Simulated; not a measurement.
# InAs: clusters, part 2 of 2

This session works out what cutting a small cluster costs and what it does to the gap, starting from InAs.

DFT PBEsol, scalar-relativistic, plane waves, PAW. The steps go on from the part before.

### Step 4. The output, continued: cluster of 12 atoms cut as a cube about point 0.28 0.35 0.15, cut bonds capped with H

The log, continued:

```text
preconditioner: auto → Resta (q_TF=auto, 1.658 Å⁻¹)  ε∞=1.3  [insulator: Δε(μ)=3.691 eV  Ē_g=13.251 eV  σ=0.050 eV  W_gap=1.00  n_scr=270 (ndim 8)  ℏωp=6.9 eV  f_vac=0.817  D(μ)=0.00/eV (n_scr^D=0)  ε∞_Penn≈1.3  vacuum switching on, ρ_ref=1.3e-2 e/Å³]
SCF iter   2: F=—  HF=-62306.539287 eV  |F-HF|=—  |Δ(HF+E_count)|=   9.56e-7  Δρ=2.17e-6  dr2=1.65e-7  ethr=3.74e-10  ⟨swp⟩=2.0  Hψ=127  notcnv=0
SCF iter   3: F=-62306.539287 eV  HF=-62306.539287 eV  |F-HF|=1.79e-8  |Δ(HF+E_count)|=   8.94e-8  Δρ=1.03e-6  dr2=4.54e-8  ethr=5.38e-11  ⟨swp⟩=12.0  Hψ=772  notcnv=0
SCF 14 converged in 3 iterations: F = -62306.539287 eV  dr2 = 4.54e-8
relax step  14: F+E_penalty+E_count = -62306.53928680 eV  Δ(F+E_penalty+E_count) = -1.853e-7 eV  max|allowed force component| = 2.144e-2 eV/Å  Δτ_max = 0.0000 Å  (3 SCF iters, accepted)
WARN: The output density's exchange-correlation potential varies sharply where the density is thin. Do not read a vacuum level from v_tot or v_xc, or from such a field of the output density. On a cell that repeats whose density bears no net charge and no dipole along the vacuum's axis use v_es (v_loc + v_h of the components); under efield.dipole_correction with no amplitude use v_es + v_field, which holds any external_charges[].barrier, or the levels of the report's work_function block, which leave it out; under a non-zero efield.amplitude the vacuum is tilted and has no level; on a cell that repeats and bears such a dipole with no correction it is tilted too, and efield.dipole_correction with no amplitude gives each side of its ramp a level where efield: is served; in a cell that repeats whose density bears a net charge (total_charge, or a fill off its count) it is curved and has none; of a slab under crystal.periodic whose density bears no net charge use v_es, which has a level on each side, short of where the two are joined; of another it falls or rises all the way out and has none; of a slab beside external_charges read slab_vacuum_level instead, which it has where they leave it neutral. The grid or the basis barely resolves most such structure, and the values can differ between equally converged runs; as a rule a tighter scf.convergence.dr2_threshold does not remove it. Where the density itself ripples (under the LDA too) a higher basis.ecutwfc lessens it. The files hold the spikes' plane waves up to the density's cutoff. Files: v_tot_of_output_density and the like, and their columns of v_z.tsv (output.write_potential); v_xc_of_output_density and the like, and their columns of v_comp_z.tsv (output.write_potential_components). Measured: with its Gaussian average of σ = 0.25 Å subtracted twice, the exchange-correlation potential is over 0.1 eV at 2180 of the grid points where the equally averaged density (valence and model cores) is under 1e-3 e/Å³, and 1.24 eV at the most among them, at an averaged density of 1.2e-5 e/Å³. The input density's (outcome.potential() and, of a run that writes arrays, v_tot and v_xc) is over 0.1 eV, so measured, at 2162 points of its own thin density, 1.27 eV at the most. See output.write_potential in the manual, Limitations
SCF converged after 3 iterations
Free energy (F): -62306.539287 eV
Harris-Foulkes:  -62306.539287 eV  (|F-HF|=1.79e-8)
Internal energy: -62306.539287 eV  (E = F + TS)
E sigma→0 (E₀):  -62306.539287 eV
Fermi energy:    -2.936890 eV
--- Per-component energies (eV) ---
  E_band       = -3930.759413
  E_kinetic    = 2306.654417
  E_local      = -76554.886794  (includes V_loc(G=0)·N_el)
  E_nonlocal   = -1772.016741
  E_hartree    = 36901.656497
  E_xc         = -1898.094875
  E_vxc        = -1263.069526  (∫ρ·V_xc dr)
  E_paw        = -35276.287260  (= ΣΔE_a)
  E_vpaw       = -450.714374  (= ΣTr[D̂ρ^β])
  E_aug_tail   = -0.019744  (compensation charges beyond the density's cutoff)
  E_ewald      = 13979.241226
  E_core_change = 7.213987  (= ΣΔE_core)
  E_smearing   = -0.000000  (= −TS)
  E_closure    = -0.000000  (closes the sum)
  Σ components = -62306.539287   (vs F -62306.539287, Δ=0.00e0)
--- Forces (eV/Å), atoms counted from 1 ---
  atom   1  In     0.00000000     0.00052059    -0.00087544
  atom   2  In    -0.00040470     0.00022079    -0.00070965
  atom   3  In     0.00040470     0.00022079    -0.00070965
  atom   4  In     0.00348208     0.00249596     0.00012384
  atom   5  In    -0.00348208     0.00249596     0.00012384
  atom   6  In    -0.00000000    -0.00490981     0.00026977
  atom   7  As     0.00000000     0.00018104    -0.00271786
  atom   8  As     0.00047175     0.00017367    -0.00204764
  atom   9  As    -0.00047175     0.00017367    -0.00204764
  atom  10  As     0.01548979     0.00869352     0.02115120
  atom  11  As    -0.01548979     0.00869352     0.02115120
  atom  12  As    -0.00000000    -0.01756019     0.02143870
  atom  13  H     -0.00000000    -0.00211148     0.00158541
  atom  14  H     -0.00131185     0.00107393     0.00222104
  atom  15  H      0.00131185     0.00107393     0.00222104
  atom  16  H     -0.00058298    -0.00056409    -0.00162564
  atom  17  H     -0.00146785    -0.00081114     0.00049549
  atom  18  H      0.00058298    -0.00056409    -0.00162564
  atom  19  H      0.00146785    -0.00081114     0.00049549
  atom  20  H      0.00000000     0.00093081    -0.00139781
  atom  21  H      0.00000000     0.00191818     0.00029967
  atom  22  H     -0.00000000    -0.00029358    -0.00054811
  atom  23  H     -0.00034132     0.00024667    -0.00030430
  atom  24  H      0.00034132     0.00024667    -0.00030430
  atom  25  H     -0.00297151    -0.00195128    -0.01367643
  atom  26  H     -0.00879347    -0.00598414    -0.00519108
  atom  27  H      0.00297151    -0.00195128    -0.01367643
  atom  28  H      0.00879347    -0.00598414    -0.00519108
  atom  29  H      0.00000000     0.00343626    -0.01377981
  atom  30  H      0.00000000     0.01068542    -0.00514426
  max |Σ_I F_I| component: 1.50e-5 eV/Å
--- Band table (eV) ---
  k-point 0: bands = ["-39.1993", "-39.1989", "-39.1987", "-39.1692", "-39.1690", "-39.1688", "-39.1257", "-39.1256", "-39.1252", "-39.0954", "-39.0953", "-39.0951", "-39.0899", "-39.0897", "-39.0893", "-38.4554", "-38.4551", "-38.4544", "-38.4257", "-38.4255", "-38.4249", "-38.3945", "-38.3942", "-38.3934", "-38.3705", "-38.3705", "-38.3704", "-38.3703", "-38.3698", "-38.3697", "-17.9502", "-17.9499", "-17.9238", "-17.8901", "-17.8897", "-17.8512", "-17.8458", "-17.8398", "-17.8394", "-17.7732", "-17.7606", "-17.7601", "-17.7281", "-17.7276", "-17.7209", "-17.3078", "-17.3073", "-17.2904", "-17.2596", "-17.2592", "-17.2260", "-17.1968", "-17.1933", "-17.1925", "-17.1320", "-17.1193", "-17.1186", "-17.0706", "-17.0697", "-17.0671", "-15.5897", "-15.1584", "-15.1580", "-14.4460", "-14.0902", "-14.0899", "-9.5197", "-9.5190", "-9.3790", "-9.2347", "-9.2340", "-8.8564", "-8.7194", "-8.4765", "-8.4762", "-7.4961", "-7.2029", "-7.2029", "-7.0925", "-6.8357", "-6.8354", "-6.1206", "-5.8643", "-5.8635", "-5.7988", "-5.5430", "-5.5422", "-5.1207", "-5.1203", "-4.9680", "-4.9199", "-4.7834", "-4.7822", "-1.0917", "-0.9243", "-0.8588", "-0.8461", "-0.7089", "-0.6998", "-0.6636", "0.0354", "0.0501", "0.0648", "0.2077", "0.3548", "0.5661", "0.5782", "0.6913", "0.7071", "0.9409", "0.9722", "1.0085", "1.0472", "1.1434", "1.2277", "1.2511", "1.3914", "1.4217", "1.4387", "1.4766", "1.4920", "1.5529", "1.6527"]
--- Relaxed structure (14 steps of the walk, 14 accepted, 0 SCFs on fresh bases) ---
  F+E_penalty+E_count = -62306.53928680 eV   max|allowed force component| = 2.144e-2 eV/Å
  atoms:
    - { symbol: In, position: [0.49999999999999994, 0.32819111758572145, 0.4233397673707817] }
    - { symbol: In, position: [0.33699497315561705, 0.5858875417878328, 0.4233098900537738] }
    - { symbol: In, position: [0.6630050268443829, 0.5858875417878328, 0.4233098900537738] }
    - { symbol: In, position: [0.33402669202912244, 0.4125396786800074, 0.6299244566110672] }
    - { symbol: In, position: [0.6659733079708776, 0.4125396786800074, 0.6299244566110672] }
    - { symbol: In, position: [0.49999999999999994, 0.674876033223649, 0.6299305143055811] }
    - { symbol: As, position: [0.49999999999999994, 0.35636130243579617, 0.584716292337996] }
    - { symbol: As, position: [0.36371664445761676, 0.5717997294956718, 0.5846933871900054] }
    - { symbol: As, position: [0.636283355542383, 0.5717997294956718, 0.5846933871900054] }
    - { symbol: As, position: [0.3656236390879401, 0.42919567106185946, 0.3682595164327576] }
    - { symbol: As, position: [0.6343763609120597, 0.42919567106185946, 0.3682595164327576] }
    - { symbol: As, position: [0.49999999999999994, 0.6416226211779148, 0.3682255483814367] }
    - { symbol: H, position: [0.49999999999999994, 0.23349613521517934, 0.37170044315764095] }
    - { symbol: H, position: [0.24707166701711955, 0.6331860364406507, 0.3716998237296018] }
    - { symbol: H, position: [0.7529283329828804, 0.6331860364406507, 0.3716998237296018] }
    - { symbol: H, position: [0.25921111113573625, 0.37318136007699426, 0.5545731672267409] }
    - { symbol: H, position: [0.32435049919805814, 0.40745809225400165, 0.7383126085019035] }
    - { symbol: H, position: [0.7407888888642634, 0.37318136007699426, 0.5545731672267409] }
    - { symbol: H, position: [0.6756495008019417, 0.40745809225400165, 0.7383126085019035] }
    - { symbol: H, position: [0.49999999999999994, 0.7537598549693346, 0.5546528483978002] }
    - { symbol: H, position: [0.49999999999999994, 0.6850783062767195, 0.7383261191737184] }
    - { symbol: H, position: [0.49999999999999994, 0.2658116072363346, 0.614286630621882] }
    - { symbol: H, position: [0.2777723721757179, 0.6170760528885929, 0.6142492893841034] }
    - { symbol: H, position: [0.7222276278242822, 0.6170760528885929, 0.6142492893841034] }
    - { symbol: H, position: [0.2762364556735194, 0.38214454411360366, 0.37774378094617583] }
    - { symbol: H, position: [0.36694158369303775, 0.42993951158469984, 0.2721327898862731] }
    - { symbol: H, position: [0.7237635443264805, 0.38214454411360366, 0.37774378094617583] }
    - { symbol: H, position: [0.6330584163069619, 0.42993951158469984, 0.2721327898862731] }
    - { symbol: H, position: [0.49999999999999994, 0.7357861056585601, 0.3777099156976678] }
    - { symbol: H, position: [0.49999999999999994, 0.6402004794529601, 0.27210080763068833] }
--- Löwdin populations: 30 sites ---
  site symbol       q [e]
     0     In     12.6525
     1     In     12.6526
     2     In     12.6526
     3     In     12.7006
     4     In     12.7006
     5     In     12.7015
     6     As     15.1826
     7     As     15.1825
     8     As     15.1825
     9     As     15.0107
    10     As     15.0107
    11     As     15.0106
    12      H      1.1011
    13      H      1.1009
    14      H      1.1009
    15      H      1.1413
    16      H      1.1087
    17      H      1.1413
    18      H      1.1087
    19      H      1.1414
    20      H      1.1089
    21      H      0.9436
    22      H      0.9440
    23      H      0.9440
    24      H      0.9278
    25      H      0.9468
    26      H      0.9278
    27      H      0.9468
    28      H      0.9276
    29      H      0.9467
  spilling = 0.004579 (of n_electrons = 186.000000)
```

It took 97 s on 4 threads of Intel Xeon Platinum 8488C (Sapphire Rapids), shared host; peak memory 2.4 GiB.

Relaxation path:

```
step  energy from step 1 (eV/cell)  largest force component (eV/Å)
   1                        0.0000                          1.3152
   2                       -1.4245                          0.3133
   3                       -1.6167                          0.1930
   4                       -1.6346                          0.0303
   5                       -1.6467                          0.0570
   6                       -1.6658                          0.0668
   7                       -1.6710                          0.0722
   8                       -1.6739                          0.0367
   9                       -1.6747                          0.0401
  10                       -1.6781                          0.0098
  11                       -1.6801                          0.0553
  12                       -1.6809                          0.0674
  13                       -1.6822                          0.0215
  14                       -1.6822                          0.0214
```

Step 1 is the start. Step 14 solves the same geometry again.

The largest move, 0.65 Å, is shared by several atoms, H18 among them.

Per atom:

```
atom  Löwdin electrons
 In1             12.65
 In2             12.65
 In3             12.65
 In4             12.70
 In5             12.70
 In6             12.70
 As7             15.18
 As8             15.18
 As9             15.18
As10             15.01
As11             15.01
As12             15.01
 H13              1.10
 H14              1.10
 H15              1.10
 H16              1.14
 H17              1.11
 H18              1.14
 H19              1.11
 H20              1.14
 H21              1.11
 H22              0.94
 H23              0.94
 H24              0.94
 H25              0.93
 H26              0.95
 H27              0.93
 H28              0.95
 H29              0.93
 H30              0.95
```

The Löwdin counts miss 0.85 of the 186 electrons, which the atomic orbitals do not span, so they are no charges.

Density in a lattice plane of the grid's cell (edges 16.00 and 15.80 Å, at 0.500 of the third edge), which holds In and As and H.

Values in e/Å³, 12 rows by 12 columns:
```
 0.00  0.00  0.00  0.00  0.00  0.00  0.00  0.00  0.00  0.00  0.00  0.00
 0.00  0.00  0.00  0.00  0.00  0.00  0.00  0.00  0.01  0.00  0.00  0.00
 0.00  0.00  0.00  0.00  0.00  0.00  0.00  0.01  0.64  0.05  0.00  0.00
 0.00  0.00  0.00  0.08  0.14  0.07  0.01  0.07  3.29  0.14  0.00  0.00
 0.00  0.00  0.00  0.32 12.63  0.50  0.02  0.09  1.59  0.67  0.02  0.00
 0.00  0.00  0.00  0.05  0.45  0.09  0.01  0.02  0.03  0.10  0.01  0.00
 0.00  0.00  0.02  0.40 11.11  0.13  0.02  0.26  0.68  0.18  0.00  0.00
 0.00  0.00  0.02  0.24  0.10  0.05  0.01  0.31  2.07  0.16  0.00  0.00
 0.00  0.00  0.00  0.00  0.00  0.00  0.00  0.06  0.27  0.00  0.00  0.00
 0.00  0.00  0.00  0.00  0.00  0.00  0.00  0.00  0.00  0.00  0.00  0.00
 0.00  0.00  0.00  0.00  0.00  0.00  0.00  0.00  0.00  0.00  0.00  0.00
 0.00  0.00  0.00  0.00  0.00  0.00  0.00  0.00  0.00  0.00  0.00  0.00
```
Columns run along the first of these edges and rows up along the second, over one cell in 12 and 12 even steps from the bottom left corner. Atoms in the plane (fractional): In at (0.33, 0.42), In at (0.67, 0.63), As at (0.36, 0.58), As at (0.64, 0.37), H at (0.23, 0.37), H at (0.75, 0.55), H at (0.69, 0.74), H at (0.27, 0.61), H at (0.74, 0.38), H at (0.64, 0.27).

ELF in the same plane.

Values, 12 rows by 12 columns:
```
0.00 0.00 0.00 0.00 0.00 0.00 0.00 0.00 0.26 0.15 0.00 0.00
0.00 0.00 0.00 0.00 0.00 0.00 0.00 0.17 0.99 0.97 0.10 0.00
0.00 0.00 0.01 0.01 0.01 0.00 0.00 0.24 1.00 0.98 0.05 0.00
0.00 0.00 0.52 0.96 0.45 0.48 0.01 0.16 0.12 0.27 0.05 0.00
0.00 0.00 0.26 0.98 0.19 0.68 0.01 0.17 0.24 0.97 0.97 0.24
0.00 0.00 0.01 0.18 0.47 0.33 0.00 0.02 0.04 0.87 0.73 0.04
0.00 0.26 0.97 0.62 0.00 0.18 0.01 0.72 0.56 0.98 0.04 0.00
0.00 0.64 1.00 0.99 0.22 0.09 0.01 0.51 0.45 0.95 0.49 0.00
0.00 0.07 0.67 0.22 0.00 0.00 0.00 0.88 0.99 0.04 0.00 0.00
0.00 0.00 0.00 0.00 0.00 0.00 0.00 0.21 0.64 0.02 0.00 0.00
0.00 0.00 0.00 0.00 0.00 0.00 0.00 0.00 0.00 0.00 0.00 0.00
0.00 0.00 0.00 0.00 0.00 0.00 0.00 0.00 0.00 0.00 0.00 0.00
```
Columns run along the first of these edges and rows up along the second, over one cell in 12 and 12 even steps from the bottom left corner. Atoms in the plane (fractional): In at (0.33, 0.42), In at (0.67, 0.63), As at (0.36, 0.58), As at (0.64, 0.37), H at (0.23, 0.37), H at (0.75, 0.55), H at (0.69, 0.74), H at (0.27, 0.61), H at (0.74, 0.38), H at (0.64, 0.27).

Both are smooth fields of the valence electrons: close to the nuclei they are not physical.

Maxima of ELF outside the ion cores: 1.00 beside H, off the lines to its neighbours, 1.1 Å from H; 1.00 at H; 0.82 on the As–In line, 1.1 Å from As.

Read-outs of the relaxation:

```
excess energy (eV per host atom)       : 0.609
gap on the mesh (eV)                   : 3.69
highest filled level under vacuum (eV) : 6.01
```

### Step 5. Results

What follows sums up all 2 parts.

| quantity | value |
| --- | --- |
| cluster of 12 host atoms with H caps, cut as a cube about point 0.28 0.35 0.15 | excess energy 0.609 eV per host atom; gap on the mesh 3.69 eV; highest filled level under vacuum 6.01 eV |

The gap exceeds that of the bulk (none), as confinement of the electrons would have it. Semilocal functionals place such gaps too low. The starts' symmetry was kept, so distortions that break it were not tested.

Spin-orbit coupling is left out, though the cell holds In; it can move the gap.
